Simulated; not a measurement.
**CHBGe (triplet): correlated methods under varied settings**

What do other methods and options give for CHBGe (triplet) at this geometry, and how long do they take?

Program: an electronic-structure code, Gaussian basis. Level of theory: the settings change from run to run. These are calculated values, not measurements.

17 further runs of the same task are left out: 7 that didn't finish, 10 set aside as unsound or not needed.

### 1 The geometry

The geometry is a PBE0/def2-TZVP stationary point (not a proven minimum) of the parent state, kept for this charge and spin. No spin-orbit coupling is included. The filled d shell of Ge may be among the frozen orbitals whatever the setting's name suggests; the logs give the count.

4 atoms, charge 0, spin multiplicity 3.

Atoms are counted from 1 here; the program's logs count them from 0.

Bond lengths: C1–B2 1.337 Å, C1–H4 1.072 Å, B2–Ge3 1.912 Å. Angles: B2–C1–H4 180.0°, C1–B2–Ge3 180.0°.

### 2 HF/cc-pVDZ

File in.yaml:

```yaml
crystal:
  periodic: [false, false, false]
  atoms:
    - {symbol: C, position_ang: [0.000000, 0.000000, 0.878425]}
    - {symbol: B, position_ang: [0.000000, 0.000000, -0.458675]}
    - {symbol: Ge, position_ang: [0.000000, 0.000000, -2.370375]}
    - {symbol: H, position_ang: [0.000000, 0.000000, 1.950625]}
basis:
  gaussian: {orbitals: cc-pVDZ}
magnetization: {spin_polarized: false, initial_magnetization: 2}
hamiltonian: {xc: hf, pseudopotentials: {relativity: scalar}}
scf: {lower_state_search: light}
output: {forces: true, orbitals: {seedname: orbitals}}
```

Run with:

```sh
$ dft run in.yaml --threads 1 --pin off --events-out ev --progress --plain --max-ram 2393MiB
```

Output:

```text
Functional definition: HF
  name "HF"
  cite "Fock, Z. Phys. 61, 126 (1930) doi:10.1007/BF01340294"
  parent pbe
  exchange = exact_x
  correlation = 0
639 factors; integrals over basis functions are off by at most 1.3e-3 eV
mean field evaluation 1: about -58644.8386 eV, gradient 3.4e1 eV
mean field evaluation 2: about -58644.9186 eV, gradient 3.4e1 eV
mean field evaluation 4: about -58651.9792 eV, gradient 9.1e0 eV
mean field evaluation 8: about -58652.5816 eV, gradient 5.2e-1 eV
mean field evaluation 16: about -58652.6311 eV, gradient 4.7e-1 eV
mean field evaluation 32: about -58644.8386 eV, gradient 3.4e1 eV
mean field evaluation 64: about -58652.6932 eV, gradient 8.8e-1 eV
mean field evaluation 96: about -58652.5864 eV, gradient 1.5e-1 eV
mean field evaluation 128: about -58644.2691 eV, gradient 1.3e1 eV
mean field evaluation 160: about -58648.8895 eV, gradient 1.3e1 eV
mean field evaluation 192: about -58652.5812 eV, gradient 6.2e-1 eV
mean field evaluation 224: about -58631.5152 eV, gradient 3.9e1 eV
mean field -58652.87994501 eV, -2155.4535816293 hartree, gradient 1.8e-5 eV, S^2 2.000000; 6 other end points of the search recorded, 0 dependent functions left out
the calculation of the forces begins
reference -58652.87994501 eV, -2155.4535816293 hartree; 23, 21 occupied and 37, 39 virtual orbitals, 639 factors
Total energy: -58652.87994501 eV, -2155.4535816293 hartree
Relativity: scalar
Atom 0 at     0.000000     0.000000     0.878425 Å, force    -0.000000     0.000000     2.114210 eV/Å
Atom 1 at     0.000000     0.000000    -0.458675 Å, force     0.000000    -0.000000     0.682454 eV/Å
Atom 2 at     0.000000     0.000000    -2.370375 Å, force    -0.000000    -0.000000    -2.651696 eV/Å
Atom 3 at     0.000000     0.000000     1.950625 Å, force     0.000000    -0.000000    -0.144967 eV/Å
Dipole moment:     0.000000     0.000000     0.214487 e Å
```

Run time: 4 s. Hardware: 1 thread of Arm Neoverse V2, shared host.

### 3 MRCISD+Q(relaxed)(6,4)/STO-3G

File in.yaml:

```yaml
crystal:
  periodic: [false, false, false]
  atoms:
    - {symbol: C, position_ang: [0.000000, 0.000000, 0.878425]}
    - {symbol: B, position_ang: [0.000000, 0.000000, -0.458675]}
    - {symbol: Ge, position_ang: [0.000000, 0.000000, -2.370375]}
    - {symbol: H, position_ang: [0.000000, 0.000000, 1.950625]}
basis:
  gaussian: {orbitals: STO-3G}
magnetization: {spin_polarized: false, initial_magnetization: 2}
correlation: {method: fic_mrcisd_q_relaxed, electrons: all, active_space: {window: {electrons: 6, orbitals: 4}}}
```

Launched as before.

Output, shortened:

```text
Functional definition: HF
  name "HF"
  cite "Fock, Z. Phys. 61, 126 (1930) doi:10.1007/BF01340294"
  parent pbe
[...]
317 factors; integrals over basis functions are off by at most 6.6e-5 eV
[...]
mean field -57521.94190021 eV, -2113.8923750600 hartree, gradient 4.2e-6 eV, S^2 2.000000; 13 other end points of the search recorded, 0 dependent functions left out
reference -57521.94190021 eV, -2113.8923750600 hartree; 23, 21 occupied and 6, 8 virtual orbitals, 317 factors
state -57521.94548165 eV, -2113.8925066757 hartree
contracted CI cycle   1: correlation 0.00000000 eV, 0.0000000000 hartree, residual 1.30e1 eV
contracted CI cycle   2: correlation -3.36020327 eV, -0.1234851924 hartree, residual 3.18e0 eV
contracted CI cycle   3: correlation -3.61977074 eV, -0.1330241210 hartree, residual 1.03e0 eV
contracted CI cycle   4: correlation -3.64695605 eV, -0.1340231628 hartree, residual 4.35e-1 eV
contracted CI cycle   5: correlation -3.65157611 eV, -0.1341929470 hartree, residual 2.18e-1 eV
contracted CI cycle   6: correlation -3.65263177 eV, -0.1342317416 hartree, residual 1.20e-1 eV
contracted CI cycle   7: correlation -3.65299021 eV, -0.1342449141 hartree, residual 7.38e-2 eV
contracted CI cycle   8: correlation -3.65311273 eV, -0.1342494166 hartree, residual 3.56e-2 eV
contracted CI cycle   9: correlation -3.65314831 eV, -0.1342507241 hartree, residual 2.21e-2 eV
contracted CI cycle  10: correlation -3.65316039 eV, -0.1342511681 hartree, residual 1.37e-2 eV
contracted CI cycle  11: correlation -3.65316421 eV, -0.1342513084 hartree, residual 6.46e-3 eV
contracted CI cycle  12: correlation -3.65316494 eV, -0.1342513353 hartree, residual 2.62e-3 eV
state -57521.94548165 eV, -2113.8925066757 hartree; corrected -57526.02201786 eV, -2114.0423166182 hartree
[...]
Total energy: -57526.02201786 eV, -2114.0423166182 hartree
```

Run time: 4.7 s. Hardware: 1 thread of Arm Neoverse V2, shared host.

From the report: 8 determinants; active occupations 2.00, 2.00, 1.00, 1.00.

### 4 BCCD on ROHF/cc-pVDZ

Changes to in.yaml since step 3:

```diff
@@ -8,4 +8,6 @@
 basis:
-  gaussian: {orbitals: STO-3G}
+  gaussian: {orbitals: cc-pVDZ}
 magnetization: {spin_polarized: false, initial_magnetization: 2}
-correlation: {method: fic_mrcisd_q_relaxed, electrons: all, active_space: {window: {electrons: 6, orbitals: 4}}}
+correlation: {method: bccd, electrons: outside_noble_gas}
+accuracy: high
+scf: {omitted_lower_state_checks: [cluster_reference]}
```

Launched as before.

Output, shortened:

```text
Functional definition: HF
  name "HF"
  cite "Fock, Z. Phys. 61, 126 (1930) doi:10.1007/BF01340294"
  parent pbe
[...]
1158 factors; integrals over basis functions are off by at most 4.4e-9 eV
[...]
mean field -58186.52237426 eV, -2138.3152570126 hartree, gradient 2.3e-8 eV, S^2 2.000000; 13 other end points of the search recorded, 0 dependent functions left out
16 core orbitals not correlated: weight in the atoms' cores, before any rotation towards them, 0.999 or more for the frozen orbitals, at most 0.000 for the correlated occupied ones
reference -58186.52237426 eV, -2138.3152570126 hartree; 7, 5 occupied and 37, 39 virtual orbitals, 1158 factors
second order -6.23104202 eV of doubles, -0.09978891 eV of singles
cycle   1  -7.02937702 eV  change   -7.0e-1 eV  update   8.4e-2
[...]
cycle  32  -7.35437483 eV  change    1.0e-9 eV  update   1.1e-9
Total energy: -58193.87674908 eV, -2138.5855253024 hartree
Checks for a lower state left out: cluster_reference
```

It took 13 s on 1 thread of Arm Neoverse V2, shared host; peak memory 0.26 GiB.

From the report: correlation -7.3544 eV; largest double amplitude 0.07.

### 5 BCCD(T) on UHF/6-31G*

File in.yaml:

```yaml
crystal:
  periodic: [false, false, false]
  atoms:
    - {symbol: C, position_ang: [0.000000, 0.000000, 0.878425]}
    - {symbol: B, position_ang: [0.000000, 0.000000, -0.458675]}
    - {symbol: Ge, position_ang: [0.000000, 0.000000, -2.370375]}
    - {symbol: H, position_ang: [0.000000, 0.000000, 1.950625]}
basis:
  gaussian: {orbitals: "6-31G*"}
magnetization: {spin_polarized: true, initial_magnetization: 2}
correlation: {method: bccd_t, electrons: outside_noble_gas}
scf: {lower_state_search: light}
```

The command is unchanged.

Output, shortened:

```text
Functional definition: HF
  name "HF"
  cite "Fock, Z. Phys. 61, 126 (1930) doi:10.1007/BF01340294"
  parent pbe
[...]
625 factors; integrals over basis functions are off by at most 1.3e-3 eV
[...]
mean field -58179.66244261 eV, -2138.0631591742 hartree, gradient 8.0e-6 eV, S^2 2.284955; 25 other end points of the search recorded, 0 dependent functions left out
determinant -58179.66244261 eV, -2138.0631591742 hartree, with singles and doubles -58186.63518148 eV, -2138.3194026016 hartree
determinant -58179.37053255 eV, -2138.0524316773 hartree, with singles and doubles -58186.37970449 eV, -2138.3100139952 hartree
determinant -58178.83172941 eV, -2138.0326310272 hartree, with singles and doubles -58185.75238004 eV, -2138.2869602468 hartree
determinant -58178.21636717 eV, -2138.0100168821 hartree, with singles and doubles -58185.50156000 eV, -2138.2777427805 hartree
[...]
determinant -58176.23041160 eV, -2137.9370343609 hartree, with singles and doubles -58183.24865289 eV, -2138.1949499711 hartree
determinant -58179.66244261 eV, -2138.0631591742 hartree, with singles and doubles -58186.65210286 eV, -2138.3200244509 hartree
determinant -58179.37053255 eV, -2138.0524316773 hartree, with singles and doubles -58186.38230464 eV, -2138.3101095492 hartree
16 core orbitals not correlated: weight in the atoms' cores, before any rotation towards them, 0.999 or more for the frozen orbitals, at most 0.000 for the correlated occupied ones
reference -58179.66244261 eV, -2138.0631591742 hartree; 7, 5 occupied and 44, 46 virtual orbitals, 625 factors
second order -5.72342942 eV of doubles, -0.00000000 eV of singles
cycle   1  -6.98730027 eV  change    2.4e-3 eV  update   2.9e-2
[...]
cycle  14  -6.97894483 eV  change   -5.6e-6 eV  update   7.4e-6
perturbative correction -0.32794075 eV, -0.0120516002 hartree
Total energy: -58186.96932818 eV, -2138.3316822663 hartree
```

It took 52 s on 1 thread of Arm Neoverse V2, shared host.

From the report: ⟨S²⟩ of the determinant 2.285 (pure triplet: 2.00); correlation -7.3069 eV; largest double amplitude 0.08.

### 6 BCCD(T)/cc-pVDZ

Changes to in.yaml since step 5:

```diff
@@ -8,5 +8,6 @@
 basis:
-  gaussian: {orbitals: "6-31G*"}
+  gaussian: {orbitals: cc-pVDZ}
 magnetization: {spin_polarized: true, initial_magnetization: 2}
-correlation: {method: bccd_t, electrons: outside_noble_gas}
-scf: {lower_state_search: light}
+hamiltonian: {xc: {name: r2SCAN}}
+correlation: {method: bccd_t, electrons: outside_noble_gas, diis_vectors: 12}
+output: {forces: true}
```

The command is unchanged.

Output, shortened:

```text
Functional definition: r2SCAN
  name "r2SCAN"
  cite "Furness, Kaplan, Ning, Perdew & Sun, J. Phys. Chem. Lett. 11, 8208 (2020) doi:10.1021/acs.jpclett.0c02405"
  cite "Furness, Kaplan, Ning, Perdew & Sun, J. Phys. Chem. Lett. 11, 9248 (2020) doi:10.1021/acs.jpclett.0c03077"
  parent r2scan
[...]
639 factors; integrals over basis functions are off by at most 1.3e-3 eV
[...]
mean field -58240.38194722 eV, -2140.2945598115 hartree, gradient 4.9e-6 eV, S^2 2.014854; 13 other end points of the search recorded, 0 dependent functions left out
16 core orbitals not correlated: weight in the atoms' cores, before any rotation towards them, 0.999 or more for the frozen orbitals, at most 0.000 for the correlated occupied ones
reference -58186.03300052 eV, -2138.2972728593 hartree; 7, 5 occupied and 37, 39 virtual orbitals, 639 factors
second order -6.57217817 eV of doubles, -0.30383876 eV of singles
cycle   1  -7.26376058 eV  change   -3.9e-1 eV  update   8.8e-2
[...]
cycle  19  -7.60604064 eV  change   -3.5e-8 eV  update   3.2e-7
perturbative correction -0.31483525 eV, -0.0115699820 hartree
[...]
Total energy: -58193.95387641 eV, -2138.5883596794 hartree
Atom 0 at     0.000000     0.000000     0.878425 Å, force     0.000000     0.000000     3.632715 eV/Å
Atom 1 at     0.000000     0.000000    -0.458675 Å, force     0.000000    -0.000000    -1.561038 eV/Å
Atom 2 at     0.000000     0.000000    -2.370375 Å, force    -0.000000    -0.000000    -2.636304 eV/Å
Atom 3 at     0.000000     0.000000     1.950625 Å, force    -0.000000    -0.000000     0.564627 eV/Å
Dipole moment:    -0.000000    -0.000000     0.270868 e Å
```

It took 58 s on 1 thread of Arm Neoverse V2, shared host; peak memory 0.28 GiB.

From the report: ⟨S²⟩ of the determinant 2.015 (pure triplet: 2.00); correlation -7.9209 eV; largest double amplitude 0.07.

### 7 CCSD on UHF/cc-pVDZ

Changes to in.yaml since step 6:

```diff
@@ -8,6 +8,5 @@
 basis:
-  gaussian: {orbitals: cc-pVDZ}
+  gaussian: {orbitals: cc-pVDZ, point_charges: [{charge: -1.00, position_ang: [2.713, -0.802, 0.362]}]}
 magnetization: {spin_polarized: true, initial_magnetization: 2}
-hamiltonian: {xc: {name: r2SCAN}}
-correlation: {method: bccd_t, electrons: outside_noble_gas, diis_vectors: 12}
-output: {forces: true}
+correlation: {method: ccsd, electrons: outside_noble_gas}
+accuracy: high
```

Launched as before.

Output, shortened:

```text
Functional definition: HF
  name "HF"
  cite "Fock, Z. Phys. 61, 126 (1930) doi:10.1007/BF01340294"
  parent pbe
[...]
1158 factors; integrals over basis functions are off by at most 4.4e-9 eV
[...]
mean field -58187.17891773 eV, -2138.3393845402 hartree, gradient 7.4e-8 eV, S^2 2.369418; 28 other end points of the search recorded, 0 dependent functions left out
determinant -58187.17891773 eV, -2138.3393845402 hartree, with singles and doubles -58194.19450617 eV, -2138.5972026599 hartree
determinant -58187.03234071 eV, -2138.3339979339 hartree, with singles and doubles -58194.11186400 eV, -2138.5941656164 hartree
determinant -58186.96878037 eV, -2138.3316621345 hartree, with singles and doubles -58193.97932718 eV, -2138.5892949778 hartree
determinant -58186.75733768 eV, -2138.3238917592 hartree, with singles and doubles -58193.99208448 eV, -2138.5897638001 hartree
[...]
determinant -58187.03234071 eV, -2138.3339979339 hartree, with singles and doubles -58194.12549038 eV, -2138.5946663764 hartree
determinant -58186.96878037 eV, -2138.3316621345 hartree, with singles and doubles -58194.01086366 eV, -2138.5904539222 hartree
determinant -58186.75733768 eV, -2138.3238917592 hartree, with singles and doubles -58194.00930971 eV, -2138.5903968156 hartree
determinant -58186.75449224 eV, -2138.3237871912 hartree, with singles and doubles -58194.02071064 eV, -2138.5908157920 hartree
16 core orbitals not correlated: weight in the atoms' cores, before any rotation towards them, 0.999 or more for the frozen orbitals, at most 0.000 for the correlated occupied ones
reference -58187.17891773 eV, -2138.3393845402 hartree; 7, 5 occupied and 37, 39 virtual orbitals, 1158 factors
second order -5.68894269 eV of doubles, -0.00000000 eV of singles
cycle   1  -7.03881471 eV  change    6.2e-7 eV  update   3.0e-6
[...]
cycle  18  -7.03881169 eV  change   6.2e-10 eV  update  6.0e-10
Total energy: -58194.21772942 eV, -2138.5980560987 hartree
```

It took 72 s on 1 thread of Arm Neoverse V2, shared host.

From the report: ⟨S²⟩ of the determinant 2.369 (pure triplet: 2.00); correlation -7.0388 eV; T1 0.060; largest double amplitude 0.09.

### 8 The runs in one table

| level | correlated | functions | energy (eV) | time |
| --- | --- | --- | --- | --- |
| HF/cc-pVDZ (relativity set) |  | 60 | -58652.8799 | 4 s |
| MRCISD+Q(relaxed)(6,4)/STO-3G | all | 29 | -57526.0220 | 4.7 s |
| BCCD on ROHF/cc-pVDZ | outside noble gas | 60 | -58193.8767 | 13 s |
| BCCD(T) on UHF/6-31G* | outside noble gas | 67 | -58186.9693 | 52 s |
| BCCD(T)/cc-pVDZ (on r2SCAN orbitals) | outside noble gas | 60 | -58193.9539 | 58 s |
| CCSD on UHF/cc-pVDZ (beside a point charge) | outside noble gas | 60 | -58194.2177 | 72 s |

### 9 Outcome

| quantity | value |
| --- | --- |
| runs | 6 |
| quickest | HF/cc-pVDZ (relativity set), 4 s |
| slowest | CCSD on UHF/cc-pVDZ (beside a point charge), 72 s |

What this shows: Total energies in different bases, with other cores or another treatment of relativity can't be set against each other. CCSD on UHF/cc-pVDZ (beside a point charge) took 18 times as long as HF/cc-pVDZ (relativity set); the jobs differ in more than the method.
